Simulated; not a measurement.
**SiGeH₃+ (triplet): correlated methods under varied settings**

Aim: run SiGeH₃+ (triplet) at one geometry under a spread of methods and options, and see what each costs and gives.

Method: the settings change from run to run; program: unnamed code, Gaussian basis.

21 further runs of the same task are left out: 9 that didn't finish, 12 set aside as unsound or not needed.

### Step 1. What is computed

The geometry is a PBE0/def2-TZVP stationary point (not a proven minimum) of the parent state, kept for this charge and spin. No spin-orbit coupling is included. The filled d shell of Ge may be among the frozen orbitals whatever the setting's name suggests; the logs give the count.

5 atoms, charge 1, spin multiplicity 3.

Atoms are counted from 1 here; the program's logs count them from 0.

Bond lengths: Si1–Ge2 2.420 Å, Ge2–H3 1.550 Å, Ge2–H4 1.543 Å, Ge2–H5 1.543 Å. Angles: Si1–Ge2–H3 102.9°, Si1–Ge2–H4 116.0°, Si1–Ge2–H5 116.0°, H3–Ge2–H4 106.8°, H3–Ge2–H5 106.8°, H4–Ge2–H5 107.6°.

### Step 2. CASCI(10,6)/STO-3G

Contents of in.yaml:

```yaml
crystal:
  periodic: [false, false, false]
  atoms:
    - {symbol: Si, position_ang: [0.006312, -0.000001, 1.781521]}
    - {symbol: Ge, position_ang: [0.001520, 0.000000, -0.638687]}
    - {symbol: H, position_ang: [-1.510450, -0.000015, -0.981329]}
    - {symbol: H, position_ang: [0.612502, 1.244920, -1.315333]}
    - {symbol: H, position_ang: [0.612528, -1.244907, -1.315334]}
basis:
  gaussian: {orbitals: STO-3G}
total_charge: 1
magnetization: {spin_polarized: false, initial_magnetization: 2}
correlation: {active_space: {window: {electrons: 10, orbitals: 6}, fixed_orbitals: true}}
scf: {lower_state_search: off}
```

Command:

```console
$ dft run in.yaml --threads 1 --pin off --events-out ev --progress --plain --max-ram 2393MiB
```

Log:

```text
Functional definition: HF
  name "HF"
  cite "Fock, Z. Phys. 61, 126 (1930) doi:10.1007/BF01340294"
  parent pbe
  exchange = exact_x
  correlation = 0
these checks for a lower state are left out or cut short: stability, starts, cluster_reference, orbital_swaps, neighbouring_geometries, increment
314 factors; integrals over basis functions are off by at most 2.8e-5 eV
mean field evaluation 1: about -63642.0610 eV, gradient 8.5e0 eV
mean field evaluation 2: about -63642.0636 eV, gradient 8.5e0 eV
mean field evaluation 4: about -63642.8757 eV, gradient 1.1e0 eV
mean field evaluation 8: about -63642.9166 eV, gradient 3.1e-3 eV
mean field -63642.91657729 eV, -2338.8340454970 hartree, gradient 1.9e-6 eV, S^2 2.000000; 0 other end points of the search recorded, 0 dependent functions left out
reference -63642.91657729 eV, -2338.8340454970 hartree; 25, 23 occupied and 5, 7 virtual orbitals, 314 factors
state -63642.91773639 eV, -2338.8340880934 hartree
Total energy: -63642.91773639 eV, -2338.8340880934 hartree
Checks for a lower state left out: stability, starts, cluster_reference, orbital_swaps, neighbouring_geometries, increment
```

Run time: 0.33 s. Hardware: 1 thread of Intel Xeon Platinum 8259CL at 2.50GHz, shared host.

From the report: 16 determinants; active occupations 2.00, 2.00, 2.00, 2.00, 1.00, 1.00.

### Step 3. CASCI(8,7)/STO-3G

Edit in.yaml of step 2 so:

```diff
@@ -12,3 +12,2 @@
 magnetization: {spin_polarized: false, initial_magnetization: 2}
-correlation: {active_space: {window: {electrons: 10, orbitals: 6}, fixed_orbitals: true}}
-scf: {lower_state_search: off}
+correlation: {active_space: {window: {electrons: 8, orbitals: 7}, fixed_orbitals: true, states: [{multiplicity: 3, weights: [0.5, 1]}]}}
```

Launched as before.

Log:

```text
Functional definition: HF
  name "HF"
  cite "Fock, Z. Phys. 61, 126 (1930) doi:10.1007/BF01340294"
  parent pbe
  exchange = exact_x
  correlation = 0
432 factors; integrals over basis functions are off by at most 3.3e-8 eV
mean field evaluation 1: about -63642.0604 eV, gradient 8.5e0 eV
mean field evaluation 2: about -63642.0638 eV, gradient 8.5e0 eV
mean field evaluation 4: about -63642.8760 eV, gradient 1.1e0 eV
mean field evaluation 8: about -63642.9167 eV, gradient 3.2e-3 eV
mean field evaluation 16: about -63642.8773 eV, gradient 2.7e-6 eV
mean field evaluation 32: about -63642.8773 eV, gradient 6.1e-5 eV
mean field -63642.91669434 eV, -2338.8340497987 hartree, gradient 3.1e-6 eV, S^2 2.000000; 6 other end points of the search recorded, 0 dependent functions left out
reference -63642.91669434 eV, -2338.8340497987 hartree; 25, 23 occupied and 5, 7 virtual orbitals, 432 factors
state -63643.30471706 eV, -2338.8483093707 hartree
state -63643.20180443 eV, -2338.8445274011 hartree
Total energy: -63643.23610864 eV, -2338.8457880576 hartree
```

Wall time 0.87 s (1 thread of Intel Xeon Platinum 8259CL at 2.50GHz, shared host).

From the report: 600 determinants; active occupations (of the averaged states) 2.00, 2.00, 1.98, 1.00, 0.67, 0.34, 0.01.

### Step 4. MP2 on UHF/STO-3G

Edit in.yaml of step 3 so:

```diff
@@ -11,3 +11,5 @@
 total_charge: 1
-magnetization: {spin_polarized: false, initial_magnetization: 2}
-correlation: {active_space: {window: {electrons: 8, orbitals: 7}, fixed_orbitals: true, states: [{multiplicity: 3, weights: [0.5, 1]}]}}
+magnetization: {spin_polarized: true, initial_magnetization: 2}
+correlation: {method: mp2, electrons: valence}
+scf: {lower_state_search: light}
+output: {forces: true}
```

Launched as before.

Log, cut to the lines that bear on the results:

```text
Functional definition: HF
  name "HF"
  cite "Fock, Z. Phys. 61, 126 (1930) doi:10.1007/BF01340294"
  parent pbe
[...]
314 factors; integrals over basis functions are off by at most 2.8e-5 eV
[...]
mean field -63642.95199055 eV, -2338.8353469106 hartree, gradient 3.4e-6 eV, S^2 2.005719; 6 other end points of the search recorded, 0 dependent functions left out
14 core orbitals not correlated: weight in the atoms' cores, before any rotation towards them, 1.000 or more for the frozen orbitals, at most 0.000 for the correlated occupied ones
reference -63642.95199055 eV, -2338.8353469106 hartree; 11, 9 occupied and 5, 7 virtual orbitals, 314 factors
second order -1.36166137 eV of doubles, -0.00000000 eV of singles
[...]
Total energy: -63644.31365192 eV, -2338.8853870428 hartree
Atom 0 at     0.006312    -0.000001     1.781521 Å, force     0.114058     0.000001    -0.164638 eV/Å
Atom 1 at     0.001520     0.000000    -0.638687 Å, force    -0.824876    -0.000007    -3.536164 eV/Å
Atom 2 at    -1.510450    -0.000015    -0.981329 Å, force     1.595487     0.000016     0.910240 eV/Å
Atom 3 at     0.612502     1.244920    -1.315333 Å, force    -0.442323    -1.135470     1.395281 eV/Å
Atom 4 at     0.612528    -1.244907    -1.315334 Å, force    -0.442346     1.135459     1.395282 eV/Å
Dipole moment:     0.032482    -0.000000     1.128446 e Å
```

It took 1.8 s on 1 thread of Intel Xeon Platinum 8259CL at 2.50GHz, shared host.

From the report: ⟨S²⟩ of the determinant 2.006 (pure triplet: 2.00).

### Step 5. CCSD(T) on ROHF/cc-pVDZ

Edit in.yaml of step 4 so:

```diff
@@ -9,7 +9,6 @@
 basis:
-  gaussian: {orbitals: STO-3G}
+  gaussian: {orbitals: cc-pVDZ}
 total_charge: 1
-magnetization: {spin_polarized: true, initial_magnetization: 2}
-correlation: {method: mp2, electrons: valence}
-scf: {lower_state_search: light}
-output: {forces: true}
+magnetization: {spin_polarized: false, initial_magnetization: 2}
+correlation: {method: ccsd_t, electrons: outside_noble_gas}
+scf: {lower_state_search: full}
```

The command is unchanged.

Log, cut to the lines that bear on the results:

```text
Functional definition: HF
  name "HF"
  cite "Fock, Z. Phys. 61, 126 (1930) doi:10.1007/BF01340294"
  parent pbe
[...]
640 factors; integrals over basis functions are off by at most 1.0e-3 eV
[...]
mean field -64372.30043029 eV, -2365.6384077007 hartree, gradient 3.9e-6 eV, S^2 2.000000; 14 other end points of the search recorded, 0 dependent functions left out
[...]
determinant -64372.30043029 eV, -2365.6384077007 hartree, with singles and doubles -64377.23752436 eV, -2365.8198425615 hartree
determinant -64372.23706925 eV, -2365.6360792255 hartree, with singles and doubles -64377.17097707 eV, -2365.8173969937 hartree
determinant -64369.63151524 eV, -2365.5403268818 hartree, with singles and doubles -64374.88358291 eV, -2365.7333368085 hartree
determinant -64368.85112828 eV, -2365.5116481898 hartree, with singles and doubles -64374.09723277 eV, -2365.7044389740 hartree
determinant -64372.30043029 eV, -2365.6384077007 hartree, with singles and doubles -64377.23756715 eV, -2365.8198441338 hartree
determinant -64372.23706925 eV, -2365.6360792255 hartree, with singles and doubles -64377.17110763 eV, -2365.8174017915 hartree
19 core orbitals not correlated: weight in the atoms' cores, before any rotation towards them, 1.000 or more for the frozen orbitals, at most 0.000 for the correlated occupied ones
reference -64372.30043029 eV, -2365.6384077007 hartree; 6, 4 occupied and 35, 37 virtual orbitals, 640 factors
second order -3.76766280 eV of doubles, -0.06579805 eV of singles
cycle   1  -4.93713192 eV  change    4.9e-6 eV  update   3.8e-6
perturbative correction -0.13164745 eV, -0.0048379545 hartree
Total energy: -64377.36920966 eV, -2365.8246819068 hartree
```

It took 21 s on 1 thread of Intel Xeon Platinum 8259CL at 2.50GHz, shared host.

From the report: correlation -5.0688 eV; T1 0.029; largest double amplitude 0.07.

### Step 6. BCCD on ROHF/STO-3G

Edit in.yaml of step 5 so:

```diff
@@ -9,6 +9,5 @@
 basis:
-  gaussian: {orbitals: cc-pVDZ}
+  gaussian: {orbitals: STO-3G}
 total_charge: 1
 magnetization: {spin_polarized: false, initial_magnetization: 2}
-correlation: {method: ccsd_t, electrons: outside_noble_gas}
-scf: {lower_state_search: full}
+correlation: {method: bccd, electrons: outside_noble_gas}
```

The command is unchanged.

Log, cut to the lines that bear on the results:

```text
Functional definition: HF
  name "HF"
  cite "Fock, Z. Phys. 61, 126 (1930) doi:10.1007/BF01340294"
  parent pbe
[...]
314 factors; integrals over basis functions are off by at most 2.8e-5 eV
[...]
mean field -63642.91657729 eV, -2338.8340454970 hartree, gradient 1.9e-6 eV, S^2 2.000000; 7 other end points of the search recorded, 0 dependent functions left out
[...]
determinant -63642.91657729 eV, -2338.8340454970 hartree, with singles and doubles -63644.99025054 eV, -2338.9102515836 hartree
determinant -63642.87719378 eV, -2338.8325981798 hartree, with singles and doubles -63644.94951268 eV, -2338.9087544946 hartree
determinant -63642.91657729 eV, -2338.8340454970 hartree, with singles and doubles -63644.98991712 eV, -2338.9102393307 hartree
determinant -63642.87719378 eV, -2338.8325981798 hartree, with singles and doubles -63644.94917031 eV, -2338.9087419128 hartree
19 core orbitals not correlated, not the lowest: weight in the atoms' cores, before any rotation towards them, 0.917 or more for the frozen orbitals, at most 0.043 for the correlated occupied ones
reference -63642.91657729 eV, -2338.8340454970 hartree; 6, 4 occupied and 5, 7 virtual orbitals, 314 factors
second order -1.30594127 eV of doubles, -0.01741370 eV of singles
cycle   1  -2.07502611 eV  change   -1.7e-3 eV  update   2.9e-3
[...]
cycle   7  -2.07412329 eV  change   -1.7e-6 eV  update   7.1e-6
Total energy: -63644.99070058 eV, -2338.9102681221 hartree
```

It took 2.8 s on 1 thread of Intel Xeon Platinum 8259CL at 2.50GHz, shared host.

From the report: correlation -2.0741 eV; largest double amplitude 0.08.

### Step 7. NEVPT2(2,3)/cc-pVDZ

Edit in.yaml of step 6 so:

```diff
@@ -9,5 +9,6 @@
 basis:
-  gaussian: {orbitals: STO-3G}
+  gaussian: {orbitals: cc-pVDZ}
 total_charge: 1
 magnetization: {spin_polarized: false, initial_magnetization: 2}
-correlation: {method: bccd, electrons: outside_noble_gas}
+correlation: {method: sc_nevpt2, electrons: outside_noble_gas, active_space: {window: {electrons: 2, orbitals: 3}}}
+accuracy: high
```

Same command.

Log, cut to the lines that bear on the results:

```text
Functional definition: HF
  name "HF"
  cite "Fock, Z. Phys. 61, 126 (1930) doi:10.1007/BF01340294"
  parent pbe
[...]
1306 factors; integrals over basis functions are off by at most 4.7e-9 eV
[...]
mean field -64372.30055513 eV, -2365.6384122886 hartree, gradient 6.3e-8 eV, S^2 2.000000; 6 other end points of the search recorded, 0 dependent functions left out
reference -64372.30055513 eV, -2365.6384122886 hartree; 25, 23 occupied and 35, 37 virtual orbitals, 1306 factors
state -64372.30055513 eV, -2365.6384122886 hartree
state -64372.30055513 eV, -2365.6384122886 hartree; corrected -64376.17154134 eV, -2365.7806684079 hartree
WARN: 1 active orbitals are nearly empty or full. The corrections depend on them more than the energy does, and are more stable in an active space without them
Total energy: -64376.17154134 eV, -2365.7806684079 hartree
```

Run time: 37 s. Hardware: 1 thread of Intel Xeon Platinum 8259CL at 2.50GHz, shared host.

From the report: 4 determinants; active occupations 1.00, 1.00, 0.00. The report marks this result as in doubt.

### Step 8. HF/STO-3G

Edit in.yaml of step 7 so:

```diff
@@ -9,6 +9,6 @@
 basis:
-  gaussian: {orbitals: cc-pVDZ}
+  gaussian: {orbitals: STO-3G}
 total_charge: 1
 magnetization: {spin_polarized: false, initial_magnetization: 2}
-correlation: {method: sc_nevpt2, electrons: outside_noble_gas, active_space: {window: {electrons: 2, orbitals: 3}}}
-accuracy: high
+hamiltonian: {xc: hf}
+output: {orbitals: {seedname: orbitals}}
```

Launched as before.

Log:

```text
Functional definition: HF
  name "HF"
  cite "Fock, Z. Phys. 61, 126 (1930) doi:10.1007/BF01340294"
  parent pbe
  exchange = exact_x
  correlation = 0
314 factors; integrals over basis functions are off by at most 2.8e-5 eV
mean field evaluation 1: about -63642.0610 eV, gradient 8.5e0 eV
mean field evaluation 2: about -63642.0636 eV, gradient 8.5e0 eV
mean field evaluation 4: about -63642.8757 eV, gradient 1.1e0 eV
mean field evaluation 8: about -63642.9166 eV, gradient 3.1e-3 eV
mean field evaluation 16: about -63642.8659 eV, gradient 1.6e0 eV
mean field evaluation 32: about -63642.8772 eV, gradient 2.7e-2 eV
mean field -63642.91657729 eV, -2338.8340454970 hartree, gradient 4.8e-6 eV, S^2 2.000000; 3 other end points of the search recorded, 0 dependent functions left out
reference -63642.91657729 eV, -2338.8340454970 hartree; 25, 23 occupied and 5, 7 virtual orbitals, 314 factors
Total energy: -63642.91657729 eV, -2338.8340454970 hartree
```

Run time: 0.48 s. Hardware: 1 thread of Intel Xeon Platinum 8259CL at 2.50GHz, shared host.

### Step 9. CCSD/STO-3G

Edit in.yaml of step 8 so:

```diff
@@ -12,3 +12,4 @@
 magnetization: {spin_polarized: false, initial_magnetization: 2}
-hamiltonian: {xc: hf}
-output: {orbitals: {seedname: orbitals}}
+hamiltonian: {xc: {name: B3LYP}}
+correlation: {method: ccsd, electrons: all}
+output: {forces: true}
```

The command is unchanged.

Log, cut to the lines that bear on the results:

```text
Functional definition: B3LYP
  name "B3LYP"
  cite "Stephens, Devlin, Chabalowski & Frisch, J. Phys. Chem. 98, 11623 (1994) doi:10.1021/j100096a001"
  cite "Becke, Phys. Rev. A 38, 3098 (1988) doi:10.1103/PhysRevA.38.3098"
  cite "Lee, Yang & Parr, Phys. Rev. B 37, 785 (1988) doi:10.1103/PhysRevB.37.785"
  cite "Vosko, Wilk & Nusair, Can. J. Phys. 58, 1200 (1980) doi:10.1139/p80-159"
[...]
314 factors; integrals over basis functions are off by at most 2.8e-5 eV
[...]
mean field -63691.88502742 eV, -2340.6336028476 hartree, gradient 1.5e-8 eV, S^2 2.000000; 9 other end points of the search recorded, 0 dependent functions left out
[...]
reference -63641.64582844 eV, -2338.7873463383 hartree; 25, 23 occupied and 5, 7 virtual orbitals, 314 factors
second order -1.92901560 eV of doubles, -1.05773255 eV of singles
cycle   1  -2.99523295 eV  change   -6.9e-2 eV  update   9.7e-2
[...]
cycle  23  -3.51061877 eV  change  -5.9e-10 eV  update   1.2e-8
[...]
Total energy: -63645.15644721 eV, -2338.9163591986 hartree
Atom 0 at     0.006312    -0.000001     1.781521 Å, force     0.101989     0.000001    -0.033305 eV/Å
Atom 1 at     0.001520     0.000000    -0.638687 Å, force    -0.729424    -0.000006    -3.239456 eV/Å
Atom 2 at    -1.510450    -0.000015    -0.981329 Å, force     1.310226     0.000013     0.819407 eV/Å
Atom 3 at     0.612502     1.244920    -1.315333 Å, force    -0.341386    -0.908432     1.226677 eV/Å
Atom 4 at     0.612528    -1.244907    -1.315334 Å, force    -0.341405     0.908424     1.226677 eV/Å
Dipole moment:     0.029190    -0.000000     1.118928 e Å
```

It took 29 s on 1 thread of Intel Xeon Platinum 8259CL at 2.50GHz, shared host.

From the report: correlation -3.5106 eV; T1 0.024; largest double amplitude 0.08. The orbitals are Kohn-Sham ones, so correlation energy and T1 don't compare with those on Hartree-Fock orbitals.

### Step 10. HF/cc-pVDZ

Edit in.yaml of step 9 so:

```diff
@@ -9,7 +9,7 @@
 basis:
-  gaussian: {orbitals: STO-3G}
+  gaussian: {orbitals: cc-pVDZ}
 total_charge: 1
-magnetization: {spin_polarized: false, initial_magnetization: 2}
-hamiltonian: {xc: {name: B3LYP}}
-correlation: {method: ccsd, electrons: all}
-output: {forces: true}
+magnetization: {spin_polarized: true, initial_magnetization: 2}
+hamiltonian: {xc: hf}
+scf: {lower_state_search: full}
+output: {orbitals: {seedname: orbitals}}
```

The command is unchanged.

Log:

```text
Functional definition: HF
  name "HF"
  cite "Fock, Z. Phys. 61, 126 (1930) doi:10.1007/BF01340294"
  parent pbe
  exchange = exact_x
  correlation = 0
640 factors; integrals over basis functions are off by at most 1.0e-3 eV
mean field evaluation 1: about -64370.7818 eV, gradient 1.0e1 eV
mean field evaluation 2: about -64370.7894 eV, gradient 1.0e1 eV
mean field evaluation 4: about -64372.3547 eV, gradient 1.4e0 eV
mean field evaluation 8: about -64372.4138 eV, gradient 3.7e-2 eV
mean field evaluation 16: about -64372.4136 eV, gradient 5.8e-6 eV
mean field evaluation 32: about -64372.2905 eV, gradient 2.7e0 eV
mean field evaluation 64: about -64372.1795 eV, gradient 3.6e0 eV
mean field evaluation 96: about -64368.9271 eV, gradient 1.3e-2 eV
mean field -64372.41362020 eV, -2365.6425673532 hartree, gradient 5.8e-6 eV, S^2 2.014624; 5 other end points of the search recorded, 0 dependent functions left out
reference -64372.41362020 eV, -2365.6425673532 hartree; 25, 23 occupied and 35, 37 virtual orbitals, 640 factors
Total energy: -64372.41362020 eV, -2365.6425673532 hartree
```

Run time: 7.5 s. Hardware: 1 thread of Intel Xeon Platinum 8259CL at 2.50GHz, shared host.

From the report: ⟨S²⟩ of the determinant 2.015 (pure triplet: 2.00).

### Step 11. All runs side by side

Where basis and cores are those of an earlier UCCSDT(Q)/cc-pVDZ run (-64377.4102 eV), and the state is the same kind, the miss against it is given. † marks a result that the program doubts.

```
                                     level         correlated  functions  energy (eV)  from UCCSDT(Q) (meV)    time
                        CASCI(10,6)/STO-3G                            30  -63642.9177                        0.33 s
CASCI(8,7)/STO-3G (mean of several states)                            30  -63643.2361                        0.87 s
                         MP2 on UHF/STO-3G            valence         30  -63644.3137                         1.8 s
                   CCSD(T) on ROHF/cc-pVDZ  outside noble gas         60  -64377.3692                  41.0    21 s
                       BCCD on ROHF/STO-3G  outside noble gas         30  -63644.9907                         2.8 s
                     NEVPT2(2,3)/cc-pVDZ †  outside noble gas         60  -64376.1715                1238.7    37 s
                                 HF/STO-3G                            30  -63642.9166                        0.48 s
           CCSD/STO-3G (on B3LYP orbitals)                all         30  -63645.1564                          29 s
                                HF/cc-pVDZ                            60  -64372.4136                4996.6   7.5 s
```

### Step 12. Results

```
quantity                        value
    runs                            9
quickest   CASCI(10,6)/STO-3G, 0.33 s
 slowest  NEVPT2(2,3)/cc-pVDZ †, 37 s
```

**Reading.** Total energies in different bases, with other cores or another treatment of relativity can't be set against each other. NEVPT2(2,3)/cc-pVDZ † took 111 times as long as CASCI(10,6)/STO-3G; the jobs differ in more than the method. Among the correlated runs with a miss given, it spans +41 to +1239 meV. Hartree-Fock, CASSCF and CASCI lack dynamic correlation by design.
